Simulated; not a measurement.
# Ge2Sb2Te5 (Cm): relaxation of cell and atoms with PBE

Aim: the relaxation of cell and atoms of Ge2Sb2Te5 with PBE.

All numbers are computed with an electronic-structure code; they aren't measurements. Logs are shortened: lines on timing, memory, paths and dates and some standing lists are left out, and cuts for length are marked.

## (1) Starting point

It takes space group Cm (No. 8, monoclinic). The conventional cell has a = 13.678 Å, b = 6.132 Å, c = 9.672 Å, α = 90.00°, β = 134.93°, γ = 90.00°. Te (site symmetry m) is surrounded by 2 Ge at 2.85 to 3.19 Å and 3 Sb at 3.07 to 3.14 Å. Te (site symmetry m) is surrounded by 2 Sb at 2.95 to 3.20 Å and 3 Ge at 3.07 to 3.08 Å. Te (site symmetry m) is surrounded by 3 Ge at 2.82 to 3.07 Å and 2 Sb at 3.14 to 3.19 Å. Around Te (site symmetry m) lie 2 Ge at 2.95 to 3.00 Å and 2 Sb at 3.02 to 3.06 Å. Te (site symmetry m) is surrounded by 3 Sb at 2.98 to 3.07 Å and 2 Ge at 3.05 to 3.20 Å. Around Sb (site symmetry m) lie 6 Te at 2.95 to 3.19 Å. Around Sb (site symmetry m) lie 6 Te at 2.98 to 3.20 Å. Ge (site symmetry m) has 6 Te at 2.82 to 3.19 Å as nearest neighbours.

The cell comes from a database or a generator and needn't be the stable form of this composition.

## (2) Relaxation of cell and atoms, PBE, target pressure 30 GPa, at which the enthalpy is minimised

The input, input.yaml:

```yaml
crystal:
  lattice:
    - [6.839136, -3.066006, 0.0]
    - [6.839136, 3.066006, 0.0]
    - [-6.830977, 0.0, 6.847609]
  atoms:
    - { symbol: Te, position: [0.594702, 0.594702, 0.386433] }
    - { symbol: Te, position: [0.795288, 0.795288, 0.196112] }
    - { symbol: Te, position: [0.008324, 0.008324, 0.006435] }
    - { symbol: Te, position: [0.206519, 0.206519, 0.809803] }
    - { symbol: Te, position: [0.399959, 0.399959, 0.597118] }
    - { symbol: Sb, position: [0.901708, 0.901708, 0.587873] }
    - { symbol: Sb, position: [0.11187, 0.11187, 0.417352] }
    - { symbol: Ge, position: [0.284287, 0.284287, 0.18783] }
    - { symbol: Ge, position: [0.497343, 0.497343, 0.011044] }
hamiltonian:
  xc: pbe
  pseudopotentials: { kind: paw }
kpoints:
  mp_grid: { grid: [4, 4, 3] }
scf:
  occupations: { method: fermi_dirac, width: 0.05 }
output:
  forces: true
  stress: true
  eigenvalues: true
relax:
  f_tol: 0.01
  max_steps: 40
  cell: { stress_tol: 0.05, p_target: 30.0 }
```

Potentials or basis: built-in PAW.

Command:

```
> dft run input.yaml --threads 4 --pin off --max-ram 11264MiB --backend cpu --events-out ev --progress --plain --runs-dir out
```

Log:

```text
Warning: RAYON_NUM_THREADS=4 ignored (pool sized by the plan → 4); use --threads N
Engine: dft, aarch64-unknown-linux-gnu
Pseudopotentials: kind: paw
Pseudopotential: Te, paw, valence charge 16, recommended cutoff 420 eV (normal), Te.paw
Pseudopotential: Sb, paw, valence charge 15, recommended cutoff 420 eV (normal), Sb.paw
Pseudopotential: Ge, paw, valence charge 14, recommended cutoff 420 eV (normal), Ge.paw
Functional definition: PBE
  parameter kappa = 0.804
  parameter beta = 0.06672455060314922
  exchange = pbe_x(kappa = kappa, mu = beta*pi^2/3)
  correlation = pbe_c(beta = beta)
Crystal: 9 atoms, lattice volume = 287.173 Å³
Basis set: ecut = 420 eV, 5631 PW (Γ), exchange–correlation on 108×108×144 points (8 copies of the dense FFT grid, shifted against one another)
Bands: 83, of which v1, the nominal top of the filled ones, is band 69 counted from 1 (68 counted from 0)
Symmetry: 2 space group operations
Space group: Cm (ITA 8), of the structure as read, at distance tolerance 6.6e-5 Å
k-points: 17 of 48 (time reversal used)
Non-local potential: Te, projectors of the file, l = 0: 2, l = 1: 2, l = 2: 2, l = 3: 2
Non-local potential: Sb, projectors of the file, l = 0: 2, l = 1: 2, l = 2: 2, l = 3: 2
Non-local potential: Ge, projectors of the file, l = 0: 2, l = 1: 2, l = 2: 3, l = 3: 1
PAW form: soft (Blöchl's): semilocal exchange-correlation on the pseudo side does not see the compensation charge
PAW one-centre angular grid: Te, 590 points (default); XC on 64 Gauss nodes
PAW one-centre angular grid: Sb, 590 points (default); XC on 64 Gauss nodes
PAW one-centre angular grid: Ge, 590 points (default); XC on 64 Gauss nodes
Initial density: superposition of atomic densities (neutral atoms: chi_scale 0, normalization atom), corrected by the library's trained network
Initial wavefunctions: pseudopotential atomic-orbital guess
Functional: x = pbe(κ = 0.804, μ = 0.2195149727645171), c = pbe(β = 0.06672455060314922)
SCF iter   1: F=—  HF=-56459.302048 eV  |F-HF|=—  |Δ(HF+E_count)|=         —  Δρ=1.68e-3  dr2=2.15e-2  ethr=1.77e-3  ⟨swp⟩=6.3  Hψ=5347  notcnv=0  defer=17
preconditioner: auto → Kerker (q_TF=auto, 2.415 Å⁻¹)  [metal: Δε(μ)=0.090 eV  Ē_g=8.195 eV  σ=0.050 eV  W_gap=0.42  n_scr=62 (ndim 8)  ℏωp=15.2 eV  f_vac=0.052  D(μ)=1.07/eV (n_scr^D=0)]
SCF iter   2: F=—  HF=-56459.294984 eV  |F-HF|=—  |Δ(HF+E_count)|=   7.06e-3  Δρ=9.90e-4  dr2=7.53e-3  ethr=1.56e-5  ⟨swp⟩=2.5  Hψ=2623  notcnv=0  defer=49
SCF iter   3: F=—  HF=-56459.294233 eV  |F-HF|=—  |Δ(HF+E_count)|=   7.51e-4  Δρ=3.49e-4  dr2=4.73e-4  ethr=5.46e-6  ⟨swp⟩=3.0  Hψ=2507  notcnv=0  defer=49
SCF iter   4: F=—  HF=-56459.294036 eV  |F-HF|=—  |Δ(HF+E_count)|=   1.97e-4  Δρ=1.63e-4  dr2=1.26e-4  ethr=3.43e-7  ⟨swp⟩=2.0  Hψ=2063  notcnv=0  defer=49
SCF iter   5: F=—  HF=-56459.294030 eV  |F-HF|=—  |Δ(HF+E_count)|=   6.46e-6  Δρ=7.33e-5  dr2=3.00e-5  ethr=9.15e-8  ⟨swp⟩=2.0  Hψ=2495  notcnv=0  defer=49
SCF iter   6: F=—  HF=-56459.294094 eV  |F-HF|=—  |Δ(HF+E_count)|=   6.42e-5  Δρ=3.98e-5  dr2=1.01e-5  ethr=2.18e-8  ⟨swp⟩=2.0  Hψ=1899  notcnv=0  defer=49
SCF iter   7: F=—  HF=-56459.294095 eV  |F-HF|=—  |Δ(HF+E_count)|=   8.86e-7  Δρ=1.37e-5  dr2=2.48e-6  ethr=7.29e-9  ⟨swp⟩=2.0  Hψ=1900  notcnv=0  defer=49
SCF iter   8: F=—  HF=-56459.294096 eV  |F-HF|=—  |Δ(HF+E_count)|=   1.06e-6  Δρ=7.45e-6  dr2=5.06e-7  ethr=1.79e-9  ⟨swp⟩=2.0  Hψ=1664  notcnv=0  defer=49
SCF iter   9: F=-56459.294096 eV  HF=-56459.294096 eV  |F-HF|=7.05e-9  |Δ(HF+E_count)|=   2.63e-7  Δρ=3.36e-6  dr2=7.13e-8  ethr=7.25e-11  ⟨swp⟩=9.9  Hψ=6979  notcnv=0
SCF 1 converged in 9 iterations: F = -56459.294096 eV  dr2 = 7.13e-8
[... 307 lines left out ...]
SCF iter   2: F=—  HF=-56452.346003 eV  |F-HF|=—  |Δ(HF+E_count)|=   3.06e-5  Δρ=1.42e-4  dr2=9.65e-6  ethr=9.30e-9  ⟨swp⟩=2.0  Hψ=2591  notcnv=0
SCF iter   3: F=—  HF=-56452.345989 eV  |F-HF|=—  |Δ(HF+E_count)|=   1.43e-5  Δρ=4.60e-5  dr2=1.31e-6  ethr=6.99e-9  ⟨swp⟩=2.1  Hψ=2038  notcnv=0
SCF iter   4: F=—  HF=-56452.345990 eV  |F-HF|=—  |Δ(HF+E_count)|=   4.57e-7  Δρ=9.66e-6  dr2=1.30e-7  ethr=9.53e-10  ⟨swp⟩=2.0  Hψ=1993  notcnv=0
SCF iter   5: F=—  HF=-56452.345990 eV  |F-HF|=—  |Δ(HF+E_count)|=   3.68e-8  Δρ=2.36e-6  dr2=5.72e-9  ethr=9.42e-11  ⟨swp⟩=2.0  Hψ=1993  notcnv=0
SCF iter   6: F=—  HF=-56452.345990 eV  |F-HF|=—  |Δ(HF+E_count)|=   6.40e-9  Δρ=3.70e-7  dr2=2.62e-10  ethr=4.14e-12  ⟨swp⟩=2.0  Hψ=1997  notcnv=0
SCF iter   7: F=-56452.345990 eV  HF=-56452.345990 eV  |F-HF|=4.37e-11  |Δ(HF+E_count)|=    0.00e0  Δρ=7.07e-8  dr2=1.95e-11  ethr=1.00e-12  ⟨swp⟩=4.6  Hψ=4566  notcnv=0
SCF 26 converged in 7 iterations: F = -56452.345990 eV  dr2 = 1.95e-11
relax step  26: F+E_penalty+E_count = -56452.34598953 eV  Δ(F+E_penalty+E_count) = +1.276e-2 eV  max|allowed force component| = 4.359e-3 eV/Å  Δτ_max = 0.0000 Å  P = +29.994 GPa  Ω = 184.985 Å³  stress off target by 2.70e-2 GPa  SCF on the basis re-selected at this cell (its energy is not comparable with the rows above)  (7 SCF iters)
basis re-selected at this cell: Δ(F+E_penalty+E_count) = +1.276e-2 eV, ΔP = -0.020 GPa vs the last step (what re-selecting the basis moved, of the pressure what is left beyond the Pulay correction that the steps carried, after the strain that the cell walked since its last selection, with what the two solves' SCF thresholds leave and, on support functions, any second-order correction that the steps lacked; it is no measure of the basis error at this ecutwfc). The dense FFT grid was sized anew with the basis: this SCF ran on 45×45×60 points, the steps before it on 54×54×72, so part of this shift can come from that change (see relax.cell in the input reference). This SCF's stress stands 2.70e-2 GPa from its target on what of the cell is left free (relax.cell.stress_tol is 5.00e-2 GPa) and its largest allowed force component is 4.36e-3 eV/Å (relax.f_tol is 1.00e-2 eV/Å): within both
SCF converged after 7 iterations
Free energy (F): -56452.345990 eV
Harris-Foulkes:  -56452.345990 eV  (|F-HF|=4.37e-11)
Internal energy: -56452.310753 eV  (E = F + TS)
E sigma→0 (E₀):  -56452.328371 eV
Entropy (-TS):   -0.035236 eV (-3.915 meV/atom)
Fermi energy:    15.767914 eV
--- Per-component energies (eV) ---
  E_band       = -1105.910321
  E_kinetic    = 1579.365622
  E_local      = -10655.651375  (includes V_loc(G=0)·N_el)
  E_nonlocal   = 6.983764
  E_hartree    = 6165.921733
  E_xc         = -1070.399866
  E_vxc        = -870.363726  (∫ρ·V_xc dr)
  E_paw        = -36494.211401  (= ΣΔE_a)
  E_vpaw       = -3498.087819  (= ΣTr[D̂ρ^β])
  E_aug_tail   = -0.000341  (compensation charges beyond the density's cutoff)
  E_ewald      = -15984.318890
  E_smearing   = -0.035236  (= −TS)
  E_closure    = -0.000000  (closes the sum)
  Σ components = -56452.345990   (vs F -56452.345990, Δ=0.00e0)
--- Forces (eV/Å), atoms counted from 1 ---
  atom   1  Te     0.00029470     0.00000000     0.00403421
  atom   2  Te     0.00393452     0.00000000     0.00166988
  atom   3  Te    -0.00258211     0.00000000    -0.00362669
  atom   4  Te    -0.00208970     0.00000000    -0.00229476
  atom   5  Te     0.00435894     0.00000000     0.00330164
  atom   6  Sb    -0.00019199     0.00000000    -0.00077511
  atom   7  Sb    -0.00383579     0.00000000    -0.00155110
  atom   8  Ge    -0.00101700     0.00000000    -0.00224938
  atom   9  Ge     0.00112881     0.00000000     0.00149088
  max |Σ_I F_I| component: 4.29e-7 eV/Å
--- Stress (GPa, compression-positive) ---
       30.015457       0.000000      -0.012428
        0.000000      29.972978       0.000000
       -0.012428       0.000000      29.993439
  P = ⅓ Tr σ = 29.9940 GPa (299.940 kbar)
--- Band table (eV; the first three rows and the last of 17) ---
  k-point 0: bands = ["-22.1474", "-22.1093", "-22.0786", "-22.0697", "-22.0653", "-22.0640", "-22.0526", "-22.0301", "-22.0255", "-22.0126", "-21.9081", "-21.9001", "-21.8874", "-21.8515", "-21.8434", "-21.8255", "-21.8220", "-21.8074", "-21.8016", "-21.7991", "-21.7895", "-21.7860", "-21.7841", "-21.7748", "-21.7726", "-13.8812", "-13.8454", "-13.8305", "-13.7945", "-13.7866", "-13.7061", "-13.6906", "-13.6624", "-13.6571", "-13.6471", "-9.1312", "-9.1204", "-9.1198", "-9.1158", "-9.1134", "-9.1078", "-9.0942", "-9.0920", "-9.0827", "-9.0712", "-0.2807", "2.7324", "3.3179", "3.9325", "4.2224", "5.4405", "6.1911", "7.2065", "7.6557", "9.3945", "9.6424", "9.6791", "9.8013", "9.8808", "9.9915", "10.3162", "10.4884", "14.5311", "14.6145", "14.8492", "14.9864", "15.2766", "15.3295", "15.6362", "16.1607", "16.2837", "16.3734", "17.6111", "17.9975", "18.1037", "18.1185", "20.3850", "20.5383", "20.6495", "20.7279", "20.8766", "21.0293", "21.3689"]
  k-point 1: bands = ["-22.1468", "-22.1094", "-22.0787", "-22.0698", "-22.0651", "-22.0642", "-22.0531", "-22.0300", "-22.0254", "-22.0127", "-21.9082", "-21.9001", "-21.8871", "-21.8515", "-21.8434", "-21.8256", "-21.8221", "-21.8075", "-21.8018", "-21.7995", "-21.7890", "-21.7859", "-21.7841", "-21.7749", "-21.7723", "-13.8811", "-13.8454", "-13.8305", "-13.7945", "-13.7866", "-13.7062", "-13.6906", "-13.6624", "-13.6572", "-13.6471", "-9.1312", "-9.1204", "-9.1197", "-9.1158", "-9.1134", "-9.1078", "-9.0942", "-9.0920", "-9.0826", "-9.0711", "0.1378", "1.3816", "3.4972", "4.1818", "4.7605", "5.0961", "6.7947", "7.0612", "8.0043", "8.7968", "9.1317", "9.2121", "10.0307", "10.9077", "11.2859", "11.8315", "11.9807", "12.1507", "12.3224", "12.9287", "14.3145", "14.7416", "14.9021", "15.6236", "15.9779", "16.8541", "17.3510", "17.6841", "18.3684", "18.4196", "18.9404", "19.1302", "19.5836", "19.6976", "20.5201", "21.0003", "21.0632", "21.2564"]
  k-point 2: bands = ["-22.1479", "-22.1092", "-22.0788", "-22.0711", "-22.0651", "-22.0641", "-22.0531", "-22.0303", "-22.0255", "-22.0124", "-21.9083", "-21.9002", "-21.8873", "-21.8502", "-21.8430", "-21.8245", "-21.8215", "-21.8082", "-21.8018", "-21.7979", "-21.7886", "-21.7878", "-21.7842", "-21.7742", "-21.7727", "-13.8899", "-13.8482", "-13.8329", "-13.7943", "-13.7858", "-13.7115", "-13.6910", "-13.6641", "-13.6486", "-13.6338", "-9.1311", "-9.1221", "-9.1189", "-9.1142", "-9.1105", "-9.1077", "-9.0976", "-9.0913", "-9.0817", "-9.0719", "0.1986", "2.7460", "3.0906", "3.6747", "4.3084", "5.0088", "5.8029", "6.2132", "6.4805", "8.3893", "10.0543", "10.1952", "10.5965", "11.6081", "11.9009", "12.1859", "12.3444", "12.6438", "13.6829", "13.8081", "14.0231", "14.3701", "14.5987", "15.1236", "15.4590", "17.0946", "17.3191", "17.7013", "18.2505", "18.5468", "19.6130", "19.8118", "19.9477", "20.1635", "20.5275", "20.7175", "21.3844", "21.5961"]
  k-point 16: bands = ["-22.1468", "-22.1094", "-22.0789", "-22.0697", "-22.0652", "-22.0641", "-22.0528", "-22.0300", "-22.0254", "-22.0131", "-21.9079", "-21.9001", "-21.8872", "-21.8524", "-21.8446", "-21.8248", "-21.8220", "-21.8071", "-21.8007", "-21.7992", "-21.7893", "-21.7860", "-21.7841", "-21.7749", "-21.7725", "-13.8811", "-13.8453", "-13.8305", "-13.7944", "-13.7864", "-13.7063", "-13.6904", "-13.6624", "-13.6573", "-13.6471", "-9.1305", "-9.1217", "-9.1213", "-9.1173", "-9.1140", "-9.1066", "-9.0932", "-9.0902", "-9.0829", "-9.0706", "0.5873", "1.1188", "2.8952", "3.6653", "4.5225", "5.7209", "6.5675", "7.4257", "8.2401", "9.2116", "9.5052", "9.8162", "10.7033", "10.7838", "11.3818", "11.6437", "11.8122", "12.5610", "12.7888", "13.5299", "13.7956", "14.1442", "14.4186", "14.7051", "15.5487", "15.9852", "16.4477", "16.9857", "17.3747", "17.3794", "18.5896", "18.6736", "19.9956", "20.1737", "20.6186", "20.6874", "21.2758", "21.8789"]
--- Relaxed structure (25 steps of the walk, 23 accepted, 1 SCFs on fresh bases) ---
  F+E_penalty+E_count = -56452.34598953 eV   max|allowed force component| = 4.359e-3 eV/Å   (the final SCF, on the basis selected at the relaxed cell)
  cell:  # Å, volume = 184.9850 Å³
    - [5.956321020275564, -2.5143250516746978, 0.09230295805721844]
    - [5.956321020275564, 2.5143250516746978, 0.09230295805721844]
    - [-5.856797894909485, 0.0, 6.08523464567524]
  atoms:
    - { symbol: Te, position: [0.529714976448741, 0.529714976448741, 0.4118809029960589] }
    - { symbol: Te, position: [0.8490493583180223, 0.8490493583180223, 0.21270944407684006] }
    - { symbol: Te, position: [-0.10983156995068988, -0.10983156995068988, -0.08678611293571578] }
    - { symbol: Te, position: [0.20865761260952875, 0.20865761260952875, 0.7640995456289741] }
    - { symbol: Te, position: [0.5291617918155895, 0.5291617918155895, 0.7648833076765119] }
    - { symbol: Sb, position: [0.8603007588720921, 0.8603007588720921, 0.5529651369959762] }
    - { symbol: Sb, position: [0.1932795661033381, 0.1932795661033381, 0.40177991617166914] }
    - { symbol: Ge, position: [0.2105446119187736, 0.2105446119187736, 0.09225807516278473] }
    - { symbol: Ge, position: [0.529122893864605, 0.529122893864605, 0.08620978422690108] }
```

It took 4.6 min on 4 threads of Arm Neoverse V2, shared host; peak memory 1.1 GiB.

Results:

```yaml
Free_energy: -56452.3460 eV
Relaxed_volume: 20.55 Å³/atom
Relaxed_cell: a = 6.466 Å, b = 6.466 Å, c = 8.446 Å, α = 128.94°, β = 128.94°, γ = 45.77°
Space_group_after_relaxing_to_0.05_Å: Cm (No. 8)
Energy_change_on_relaxing_the_enthalpy_is_what_falls: +772.0 meV/atom
Ionic_steps: 24
Pressure_after_relaxing: 30.0 GPa
Largest_force_after_relaxing: 0.005 eV/Å
Band_gap_on_the_k_mesh: none (metal or under the smearing width)
```

Forces in eV/Å, atoms in the order of the input:
```
Te   0.000  0.000  0.004
Te   0.004  0.000  0.002
Te  -0.003  0.000 -0.004
Te  -0.002  0.000 -0.002
Te   0.004  0.000  0.003
Sb   0.000  0.000 -0.001
Sb  -0.004  0.000 -0.002
Ge  -0.001  0.000 -0.002
Ge   0.001  0.000  0.001
```

The path:
```csv
step,energy change (eV),largest force (eV/Å),volume (Å³)
1,0.0000,0.1584,287.17
2,0.9314,0.9438,247.30
3,3.9689,1.3524,212.09
4,5.4300,0.6967,199.68
5,5.9572,0.2976,195.18
6,6.0680,0.2298,194.10
7,6.2668,0.1600,192.75
8,6.6113,0.3894,190.21
9,6.8973,0.4757,187.64
10,7.0956,0.5259,185.69
11,7.2024,0.4765,185.03
12,6.8191,0.3946,186.49
13,6.8658,0.4337,186.02
14,7.0159,0.2504,184.90
15,7.0673,0.2584,184.43
16,6.9146,0.1084,185.14
17,6.9339,0.0537,185.01
18,6.9548,0.0646,184.90
19,6.9262,0.0384,185.04
20,6.9275,0.0447,185.03
21,6.9458,0.0146,184.93
22,6.9246,0.0136,185.04
23,6.9354,0.0051,184.98
24,6.9481,0.0055,184.98
```

Final structure:
```yaml
crystal:
  lattice:
    - [5.95632, -2.51433, 0.09230]
    - [5.95632, 2.51433, 0.09230]
    - [-5.85680, 0.00000, 6.08523]
  atoms:
    - { symbol: Te, position: [0.52971, 0.52971, 0.41188] }
    - { symbol: Te, position: [0.84905, 0.84905, 0.21271] }
    - { symbol: Te, position: [0.89017, 0.89017, 0.91321] }
    - { symbol: Te, position: [0.20866, 0.20866, 0.76410] }
    - { symbol: Te, position: [0.52916, 0.52916, 0.76488] }
    - { symbol: Sb, position: [0.86030, 0.86030, 0.55297] }
    - { symbol: Sb, position: [0.19328, 0.19328, 0.40178] }
    - { symbol: Ge, position: [0.21054, 0.21054, 0.09226] }
    - { symbol: Ge, position: [0.52912, 0.52912, 0.08621] }
```

Caveat: the volume moved by over 15 %; the plane-wave basis is chosen anew once the cell has moved, so the energies of steps on either side of that aren't comparable. Spin-orbit coupling is left out, which matters for the levels of Sb, Te.
